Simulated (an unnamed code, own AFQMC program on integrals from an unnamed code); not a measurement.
# GaBr+ (quartet): AFQMC on the coupled-cluster ladder at distance Ga1–Br2 = 2.013 Å, cc-pVDZ

How near does AFQMC come to the top of the ladder for GaBr+ (quartet)?

The runs use the unnamed code, Gaussian basis, and an in-house AFQMC program on its integrals; all values are calculated; cc-pVDZ, frozen cores.

The runs, in order: PBE (unrestricted); r2SCAN (unrestricted); PBE0 (unrestricted); B3LYP (unrestricted); wB97M-V (unrestricted); B2PLYP (unrestricted); CCSD(T) on UHF; CCSDT(Q) on UHF; Phaseless AFQMC, single-determinant trial on UHF; Free-projection AFQMC, CISD trial on UHF; Free-projection AFQMC, CID trial on UHF.

3 further runs of the same task are left out: 3 that didn't finish. Runs told in other sessions of the task aren't counted.

**1. The system**

The geometry derives from a PBE0/def2-TZVP stationary point (not a proven minimum). One bond is set to the value named and the two fragments are kept rigid. No spin-orbit coupling is included. The filled d shell of Ga, Br may be among the frozen orbitals whatever the setting's name suggests.

2 atoms, charge 1, spin multiplicity 4.

Atoms are counted from 1 here; the program's logs count them from 0.

Bond lengths: Ga1–Br2 2.013 Å.

Geometry (Å):

```xyz
2

Ga    0.0000    0.0000    0.0000
Br    0.0000    0.0000    2.0130
```

**2. PBE (unrestricted)**

in.yaml reads:

```yaml
crystal:
  periodic: [false, false, false]
  atoms:
    - {symbol: Ga, position_ang: [0.000000, 0.000000, 0.000000]}
    - {symbol: Br, position_ang: [0.000000, 0.000000, 2.013000]}
basis:
  gaussian: {orbitals: cc-pVDZ}
total_charge: 1
magnetization: {spin_polarized: true, initial_magnetization: 3}
hamiltonian: {xc: {name: PBE}}
output: {orbitals: {seedname: orbitals}}
```

Run with:

```
dft run in.yaml --threads 1 --pin off --events-out ev --progress --plain --max-ram 1382MiB
```

The program printed:

```text
Functional definition: PBE
  name "PBE"
  cite "Perdew, Burke & Ernzerhof, Phys. Rev. Lett. 77, 3865 (1996) doi:10.1103/PhysRevLett.77.3865"
  parent pbe
  parameter kappa = 0.804
  parameter beta = 0.06672455060314922
  exchange = pbe_x(kappa = kappa, mu = beta*pi^2/3)
  correlation = pbe_c(beta = beta)
642 factors; integrals over basis functions are off by at most 6.4e-4 eV
mean field evaluation 1: about -122388.4403 eV, gradient 1.3e1 eV
mean field evaluation 2: about -122387.9837 eV, gradient 1.6e1 eV
mean field evaluation 4: about -122389.8836 eV, gradient 1.6e0 eV
mean field evaluation 8: about -122389.9007 eV, gradient 1.4e-2 eV
mean field evaluation 16: about -122388.4403 eV, gradient 1.3e1 eV
mean field evaluation 32: about -122389.6208 eV, gradient 7.4e-2 eV
mean field -122389.90069002 eV, -4497.7458915040 hartree, gradient 1.1e-5 eV, S^2 3.752321; 6 other end points of the search recorded, 0 dependent functions left out
reference -122389.90072220 eV, -4497.7458926866 hartree; 34, 31 occupied and 20, 23 virtual orbitals, 642 factors
Total energy: -122389.90072220 eV, -4497.7458926866 hartree
```

It took 4.9 s on 1 thread of Intel Xeon Platinum 8259CL at 2.50GHz (Skylake/Cascade Lake), shared host.

From the report: ⟨S²⟩ of the determinant 3.752 (pure quartet: 3.75).

**3. r2SCAN (unrestricted)**

Edit in.yaml of step 2 so:

```diff
@@ -9,3 +9,2 @@
 magnetization: {spin_polarized: true, initial_magnetization: 3}
-hamiltonian: {xc: {name: PBE}}
-output: {orbitals: {seedname: orbitals}}
+hamiltonian: {xc: {name: r2SCAN}}
```

Launched as before.

The program printed:

```text
Functional definition: r2SCAN
  name "r2SCAN"
  cite "Furness, Kaplan, Ning, Perdew & Sun, J. Phys. Chem. Lett. 11, 8208 (2020) doi:10.1021/acs.jpclett.0c02405"
  cite "Furness, Kaplan, Ning, Perdew & Sun, J. Phys. Chem. Lett. 11, 9248 (2020) doi:10.1021/acs.jpclett.0c03077"
  parent r2scan
  parameter k0 = 0.174
  parameter k1 = 0.065
  parameter a1 = 4.9479
  exchange = r2scan_x(k0 = k0, k1 = k1, a1 = a1)
  correlation = r2scan_c
642 factors; integrals over basis functions are off by at most 6.4e-4 eV
mean field evaluation 1: about -122406.4450 eV, gradient 1.2e1 eV
mean field evaluation 2: about -122406.7511 eV, gradient 1.1e1 eV
mean field evaluation 4: about -122407.4164 eV, gradient 5.7e-1 eV
mean field evaluation 8: about -122407.4127 eV, gradient 4.7e-3 eV
mean field evaluation 16: about -122407.7002 eV, gradient 4.7e-2 eV
mean field evaluation 32: about -122407.5398 eV, gradient 4.4e0 eV
mean field evaluation 64: about -122407.4125 eV, gradient 1.2e-1 eV
mean field -122407.69811202 eV, -4498.3999346988 hartree, gradient 1.7e-5 eV, S^2 3.755067; 7 other end points of the search recorded, 0 dependent functions left out
reference -122407.69812349 eV, -4498.3999351205 hartree; 34, 31 occupied and 20, 23 virtual orbitals, 642 factors
Total energy: -122407.69812349 eV, -4498.3999351205 hartree
```

It took 18 s on 1 thread of Intel Xeon Platinum 8259CL at 2.50GHz (Skylake/Cascade Lake), shared host.

From the report: ⟨S²⟩ of the determinant 3.755 (pure quartet: 3.75).

**4. PBE0 (unrestricted)**

Edit in.yaml of step 3 so:

```diff
@@ -9,2 +9,3 @@
 magnetization: {spin_polarized: true, initial_magnetization: 3}
-hamiltonian: {xc: {name: r2SCAN}}
+hamiltonian: {xc: {name: PBE0}}
+output: {orbitals: {seedname: orbitals}}
```

Launched as before.

The program printed:

```text
Functional definition: PBE0
  name "PBE0"
  cite "Adamo & Barone, J. Chem. Phys. 110, 6158 (1999) doi:10.1063/1.478522"
  cite "Perdew, Burke & Ernzerhof, Phys. Rev. Lett. 77, 3865 (1996) doi:10.1103/PhysRevLett.77.3865"
  parent pbe
  parameter a = 0.25
  parameter kappa = 0.804
  parameter beta = 0.06672455060314922
  exchange = (1 - a)*pbe_x(kappa = kappa, mu = beta*pi^2/3) + a*exact_x
  correlation = pbe_c(beta = beta)
642 factors; integrals over basis functions are off by at most 6.4e-4 eV
mean field evaluation 1: about -122392.4940 eV, gradient 1.0e1 eV
mean field evaluation 2: about -122392.9502 eV, gradient 7.4e0 eV
mean field evaluation 4: about -122393.2607 eV, gradient 3.7e-1 eV
mean field evaluation 8: about -122393.2623 eV, gradient 1.4e-3 eV
mean field evaluation 16: about -122393.4254 eV, gradient 2.2e0 eV
mean field evaluation 32: about -122393.4901 eV, gradient 2.1e0 eV
mean field -122393.54281858 eV, -4497.8797372598 hartree, gradient 4.6e-6 eV, S^2 3.753385; 4 other end points of the search recorded, 0 dependent functions left out
reference -122393.54284276 eV, -4497.8797381485 hartree; 34, 31 occupied and 20, 23 virtual orbitals, 642 factors
Total energy: -122393.54284276 eV, -4497.8797381485 hartree
```

Wall time 8.5 s (1 thread of Intel Xeon Platinum 8259CL at 2.50GHz (Skylake/Cascade Lake), shared host).

From the report: ⟨S²⟩ of the determinant 3.753 (pure quartet: 3.75).

**5. B3LYP (unrestricted)**

Edit in.yaml of step 4 so:

```diff
@@ -9,3 +9,2 @@
 magnetization: {spin_polarized: true, initial_magnetization: 3}
-hamiltonian: {xc: {name: PBE0}}
-output: {orbitals: {seedname: orbitals}}
+hamiltonian: {xc: {name: B3LYP}}
```

Launched as before.

The program printed:

```text
Functional definition: B3LYP
  name "B3LYP"
  cite "Stephens, Devlin, Chabalowski & Frisch, J. Phys. Chem. 98, 11623 (1994) doi:10.1021/j100096a001"
  cite "Becke, Phys. Rev. A 38, 3098 (1988) doi:10.1103/PhysRevA.38.3098"
  cite "Lee, Yang & Parr, Phys. Rev. B 37, 785 (1988) doi:10.1103/PhysRevB.37.785"
  cite "Vosko, Wilk & Nusair, Can. J. Phys. 58, 1200 (1980) doi:10.1139/p80-159"
  parameter a0 = 0.2
  parameter ax = 0.72
  parameter ac = 0.81
  exchange = (1 - a0 - ax)*slater_x + ax*b88_x + a0*exact_x
  correlation = (1 - ac)*vwn_rpa_c + ac*lyp_c
642 factors; integrals over basis functions are off by at most 6.4e-4 eV
mean field evaluation 1: about -122409.2562 eV, gradient 1.1e1 eV
mean field evaluation 2: about -122409.6177 eV, gradient 9.1e0 eV
mean field evaluation 4: about -122410.0860 eV, gradient 4.0e-1 eV
mean field evaluation 8: about -122410.0873 eV, gradient 1.9e-3 eV
mean field evaluation 16: about -122410.2526 eV, gradient 1.9e0 eV
mean field evaluation 32: about -122410.2340 eV, gradient 3.8e0 eV
mean field -122410.35595464 eV, -4498.4976086135 hartree, gradient 8.4e-6 eV, S^2 3.752378; 5 other end points of the search recorded, 0 dependent functions left out
reference -122410.35613748 eV, -4498.4976153330 hartree; 34, 31 occupied and 20, 23 virtual orbitals, 642 factors
Total energy: -122410.35613748 eV, -4498.4976153330 hartree
```

It took 13 s on 1 thread of Intel Xeon Platinum 8259CL at 2.50GHz (Skylake/Cascade Lake), shared host.

From the report: ⟨S²⟩ of the determinant 3.752 (pure quartet: 3.75).

**6. wB97M-V (unrestricted)**

Edit in.yaml of step 5 so:

```diff
@@ -9,2 +9,3 @@
 magnetization: {spin_polarized: true, initial_magnetization: 3}
-hamiltonian: {xc: {name: B3LYP}}
+hamiltonian: {xc: {name: wB97M-V}}
+output: {orbitals: {seedname: orbitals}}
```

Launched as before.

The program printed:

```text
Functional definition: wB97M-V
  name "wB97M-V"
  cite "Mardirossian & Head-Gordon, J. Chem. Phys. 144, 214110 (2016) doi:10.1063/1.4952647"
  cite "Becke, J. Chem. Phys. 107, 8554 (1997) doi:10.1063/1.475007"
  cite "Vydrov & Van Voorhis, J. Chem. Phys. 133, 244103 (2010) doi:10.1063/1.3521275"
  # Of w^i u^j: cxij and so on, Table III.
  parameter omega = 0.3/bohr
  parameter cx = 0.15
  parameter cx01 = 1.007
  parameter cx10 = 0.259
  parameter css00 = 0.443
  parameter css04 = -1.437
  parameter css10 = -4.535
  parameter css20 = -3.390
  parameter css43 = 4.278
  parameter cos00 = 1.000
  parameter cos10 = 1.358
  parameter cos20 = 2.924
  parameter cos21 = -8.812
  parameter cos60 = -1.390
  parameter cos61 = 9.142
  parameter b = 6.0
  parameter c = 0.01
  gx(w, u) = 1 - cx + cx01*u + cx10*w
  gss(w, u) = css00 + css04*u^4 + css10*w + css20*w^2 + css43*w^4*u^3
  gos(w, u) = cos00 + cos10*w + (cos20 + cos21*u)*w^2 + (cos60 + cos61*u)*w^6
  exchange = spin_sum(e_x_unif_sr(omega)*gx(b97_w, b97_u_x)) + cx*exact_x_sr(omega) + exact_x_lr(omega)
  correlation = spin_sum(e_c_pw_mod_same_spin*gss(b97_w, b97_u_same))
      + integral(e_c_pw_mod_opposite_spin*gos(b97_w_opposite, b97_u_opposite)) + vv10(b, c)
642 factors; integrals over basis functions are off by at most 6.4e-4 eV
126 factors; integrals over basis functions are off by at most 1.6e-5 eV
mean field evaluation 1: about -122401.2586 eV, gradient 7.7e0 eV
mean field evaluation 2: about -122401.6876 eV, gradient 3.5e0 eV
mean field evaluation 4: about -122401.7898 eV, gradient 2.8e-1 eV
mean field evaluation 8: about -122401.7907 eV, gradient 4.0e-3 eV
mean field evaluation 16: about -122401.7907 eV, gradient 1.1e-4 eV
mean field -122401.79071156 eV, -4498.1828417363 hartree, gradient 1.1e-5 eV, S^2 3.752704; 1 other end points of the search recorded, 0 dependent functions left out
reference -122401.79074175 eV, -4498.1828428457 hartree; 34, 31 occupied and 20, 23 virtual orbitals, 642 factors
Total energy: -122401.79074175 eV, -4498.1828428457 hartree
```

Wall time 11 s (1 thread of Intel Xeon Platinum 8259CL at 2.50GHz (Skylake/Cascade Lake), shared host); peak memory 0.27 GiB.

From the report: ⟨S²⟩ of the determinant 3.753 (pure quartet: 3.75).

**7. B2PLYP (unrestricted)**

Edit in.yaml of step 6 so:

```diff
@@ -9,3 +9,3 @@
 magnetization: {spin_polarized: true, initial_magnetization: 3}
-hamiltonian: {xc: {name: wB97M-V}}
-output: {orbitals: {seedname: orbitals}}
+hamiltonian: {xc: {name: B2PLYP}}
+correlation: {electrons: outside_noble_gas}
```

The command is unchanged.

The program printed:

```text
Functional definition: B2PLYP
  name "B2PLYP"
  cite "Grimme, J. Chem. Phys. 124, 034108 (2006) doi:10.1063/1.2148954"
  cite "Becke, Phys. Rev. A 38, 3098 (1988) doi:10.1103/PhysRevA.38.3098"
  cite "Lee, Yang & Parr, Phys. Rev. B 37, 785 (1988) doi:10.1103/PhysRevB.37.785"
  parameter a = 0.53
  parameter c = 0.27
  exchange = (1 - a)*b88_x + a*exact_x
  correlation = (1 - c)*lyp_c + c*(mp2_os + mp2_ss)
642 factors; integrals over basis functions are off by at most 6.4e-4 eV
mean field evaluation 1: about -122383.5609 eV, gradient 8.4e0 eV
mean field evaluation 2: about -122383.5640 eV, gradient 8.4e0 eV
mean field evaluation 4: about -122384.1588 eV, gradient 8.8e-1 eV
mean field evaluation 8: about -122384.1714 eV, gradient 1.6e-2 eV
mean field evaluation 16: about -122384.2858 eV, gradient 7.2e-1 eV
mean field evaluation 32: about -122384.1714 eV, gradient 2.7e-6 eV
mean field -122384.45060411 eV, -4497.5456045409 hartree, gradient 2.0e-6 eV, S^2 3.754425; 4 other end points of the search recorded, 0 dependent functions left out
28 core orbitals not correlated: weight in the atoms' cores, before any rotation towards them, 0.659 or more for the frozen orbitals, at most 0.341 for the correlated occupied ones
reference -122384.45072002 eV, -4497.5456088005 hartree; 6, 3 occupied and 20, 23 virtual orbitals, 642 factors
second order -3.57952122 eV of doubles, -0.00000000 eV of singles
Total energy: -122385.41719075 eV, -4497.5811259447 hartree
```

Wall time 9 s (1 thread of Intel Xeon Platinum 8259CL at 2.50GHz (Skylake/Cascade Lake), shared host).

From the report: ⟨S²⟩ of the determinant 3.754 (pure quartet: 3.75).

**8. CCSD(T) on UHF**

Edit in.yaml of step 7 so:

```diff
@@ -9,3 +9,2 @@
 magnetization: {spin_polarized: true, initial_magnetization: 3}
-hamiltonian: {xc: {name: B2PLYP}}
-correlation: {electrons: outside_noble_gas}
+correlation: {method: ccsd_t, electrons: outside_noble_gas, hamiltonian_folder: ham}
```

The command is unchanged.

The program printed:

```text
Functional definition: HF
  name "HF"
  cite "Fock, Z. Phys. 61, 126 (1930) doi:10.1007/BF01340294"
  parent pbe
  exchange = exact_x
  correlation = 0
642 factors; integrals over basis functions are off by at most 6.4e-4 eV
mean field evaluation 1: about -122318.2133 eV, gradient 7.8e0 eV
mean field evaluation 2: about -122318.2188 eV, gradient 7.8e0 eV
mean field evaluation 4: about -122319.1165 eV, gradient 1.3e0 eV
mean field evaluation 8: about -122319.1617 eV, gradient 2.5e-1 eV
mean field evaluation 16: about -122319.4411 eV, gradient 8.6e-4 eV
mean field evaluation 32: about -122319.1369 eV, gradient 2.5e-4 eV
mean field evaluation 64: about -122319.4411 eV, gradient 1.5e-5 eV
mean field evaluation 96: about -122319.3858 eV, gradient 1.0e0 eV
mean field evaluation 128: about -122319.4411 eV, gradient 1.0e-6 eV
mean field evaluation 160: about -122316.8497 eV, gradient 2.9e0 eV
mean field evaluation 192: about -122319.4411 eV, gradient 1.8e-3 eV
mean field evaluation 224: about -122316.9484 eV, gradient 1.4e-1 eV
mean field evaluation 256: about -122319.4460 eV, gradient 1.1e-1 eV
mean field evaluation 288: about -122316.9514 eV, gradient 1.8e-2 eV
mean field -122319.44105428 eV, -4495.1565476496 hartree, gradient 7.9e-7 eV, S^2 3.758760; 12 other end points of the search recorded, 0 dependent functions left out
determinant -122319.44105428 eV, -4495.1565476496 hartree, with singles and doubles -122322.80986242 eV, -4495.2803490656 hartree
determinant -122319.13687054 eV, -4495.1453691035 hartree, with singles and doubles -122322.52328938 eV, -4495.2698177003 hartree
determinant -122316.94516881 eV, -4495.0648255507 hartree, with singles and doubles -122320.33889551 eV, -4495.1895427062 hartree
determinant -122319.44105428 eV, -4495.1565476496 hartree, with singles and doubles -122322.81298855 eV, -4495.2804639487 hartree
determinant -122319.13687054 eV, -4495.1453691035 hartree, with singles and doubles -122322.52539677 eV, -4495.2698951456 hartree
28 core orbitals not correlated: weight in the atoms' cores, before any rotation towards them, 0.864 or more for the frozen orbitals, at most 0.135 for the correlated occupied ones
reference -122319.44105428 eV, -4495.1565476496 hartree; 6, 3 occupied and 20, 23 virtual orbitals, 642 factors
second order -2.86628841 eV of doubles, -0.00000000 eV of singles
cycle   1  -3.37193481 eV  change   -5.4e-7 eV  update   1.3e-6
perturbative correction -0.06963203 eV, -0.0025589300 hartree
Total energy: -122322.88262112 eV, -4495.2830228985 hartree
```

Wall time 18 s (1 thread of Intel Xeon Platinum 8259CL at 2.50GHz (Skylake/Cascade Lake), shared host).

From the report: ⟨S²⟩ of the determinant 3.759 (pure quartet: 3.75); correlation -3.4416 eV; T1 0.012; largest double amplitude 0.08.

This run also writes the integrals to the folder ham.

**9. CCSDT(Q) on UHF**

Edit in.yaml of step 8 so:

```diff
@@ -9,2 +9,2 @@
 magnetization: {spin_polarized: true, initial_magnetization: 3}
-correlation: {method: ccsd_t, electrons: outside_noble_gas, hamiltonian_folder: ham}
+correlation: {method: ccsdt_q, electrons: outside_noble_gas}
```

Launched as before.

The program printed:

```text
Functional definition: HF
  name "HF"
  cite "Fock, Z. Phys. 61, 126 (1930) doi:10.1007/BF01340294"
  parent pbe
  exchange = exact_x
  correlation = 0
1051 factors; integrals over basis functions are off by at most 1.4e-7 eV
mean field evaluation 1: about -122318.4173 eV, gradient 7.8e0 eV
mean field evaluation 2: about -122318.5247 eV, gradient 7.8e0 eV
mean field evaluation 4: about -122319.3902 eV, gradient 1.3e0 eV
mean field evaluation 8: about -122319.4328 eV, gradient 1.5e-1 eV
mean field evaluation 16: about -122318.1250 eV, gradient 7.8e0 eV
mean field evaluation 32: about -122319.1370 eV, gradient 5.2e-4 eV
mean field evaluation 64: about -122319.4336 eV, gradient 9.7e-3 eV
mean field evaluation 96: about -122319.1358 eV, gradient 3.0e-1 eV
mean field evaluation 128: about -122318.5608 eV, gradient 7.6e0 eV
mean field evaluation 160: about -122319.1370 eV, gradient 3.4e-3 eV
mean field evaluation 192: about -122318.2509 eV, gradient 7.7e0 eV
mean field evaluation 224: about -122319.1370 eV, gradient 2.3e-2 eV
mean field evaluation 256: about -122316.9453 eV, gradient 3.7e-3 eV
mean field evaluation 288: about -122319.4410 eV, gradient 8.9e-2 eV
mean field evaluation 320: about -122319.1370 eV, gradient 1.0e-3 eV
mean field evaluation 352: about -122319.1370 eV, gradient 9.3e-6 eV
mean field -122319.44121457 eV, -4495.1565535405 hartree, gradient 4.5e-6 eV, S^2 3.758760; 12 other end points of the search recorded, 0 dependent functions left out
determinant -122319.44121457 eV, -4495.1565535405 hartree, with singles and doubles -122322.81002960 eV, -4495.2803552094 hartree
determinant -122319.13702983 eV, -4495.1453749572 hartree, with singles and doubles -122322.52345437 eV, -4495.2698237638 hartree
determinant -122316.94533978 eV, -4495.0648318335 hartree, with singles and doubles -122320.33907055 eV, -4495.1895491391 hartree
determinant -122319.44121457 eV, -4495.1565535405 hartree, with singles and doubles -122322.81315565 eV, -4495.2804700893 hartree
determinant -122319.13702983 eV, -4495.1453749572 hartree, with singles and doubles -122322.52556171 eV, -4495.2699012070 hartree
28 core orbitals not correlated: weight in the atoms' cores, before any rotation towards them, 0.864 or more for the frozen orbitals, at most 0.135 for the correlated occupied ones
reference -122319.44121457 eV, -4495.1565535405 hartree; 6, 3 occupied and 20, 23 virtual orbitals, 1051 factors
second order -2.86629349 eV of doubles, -0.00000000 eV of singles
cycle   1  -3.23401521 eV  change   -3.7e-1 eV  update   5.0e-2
cycle   2  -3.40955194 eV  change   -1.8e-1 eV  update   2.3e-2
cycle   3  -3.43584437 eV  change   -2.6e-2 eV  update   1.2e-2
cycle   4  -3.43866320 eV  change   -2.8e-3 eV  update   8.7e-3
cycle   5  -3.44110200 eV  change   -2.4e-3 eV  update   7.7e-3
cycle   6  -3.44406344 eV  change   -3.0e-3 eV  update   7.5e-3
cycle   7  -3.45312721 eV  change   -9.1e-3 eV  update   7.4e-3
cycle   8  -3.48414396 eV  change   -3.1e-2 eV  update   7.1e-3
cycle   9  -3.52961002 eV  change   -4.5e-2 eV  update   5.6e-3
cycle  10  -3.53640282 eV  change   -6.8e-3 eV  update   2.6e-3
cycle  11  -3.54921088 eV  change   -1.3e-2 eV  update   1.4e-3
cycle  12  -3.54444275 eV  change    4.8e-3 eV  update   5.5e-4
cycle  13  -3.54753773 eV  change   -3.1e-3 eV  update   2.9e-4
cycle  14  -3.54540814 eV  change    2.1e-3 eV  update   1.6e-4
cycle  15  -3.54659144 eV  change   -1.2e-3 eV  update   8.3e-5
cycle  16  -3.54605288 eV  change    5.4e-4 eV  update   5.6e-5
cycle  17  -3.54613058 eV  change   -7.8e-5 eV  update   8.8e-6
cycle  18  -3.54608636 eV  change    4.4e-5 eV  update   5.7e-6
cycle  19  -3.54608847 eV  change   -2.1e-6 eV  update   1.3e-6
cycle  20  -3.54608788 eV  change    5.9e-7 eV  update   6.6e-7
perturbative correction -0.03840200 eV, -0.0014112474 hartree
WARN: these amplitudes may be one of several solutions (largest doubles amplitude 0.69, level shift 0.00 eV)
Total energy: -122323.02570445 eV, -4495.2882811138 hartree
```

It took 32 s on 1 thread of Intel Xeon Platinum 8259CL at 2.50GHz (Skylake/Cascade Lake), shared host.

From the report: ⟨S²⟩ of the determinant 3.759 (pure quartet: 3.75); correlation -3.5845 eV; T1 0.014; largest double amplitude 0.69. The report flags that the cluster equations may have other roots.

[end of part 1 of 2]
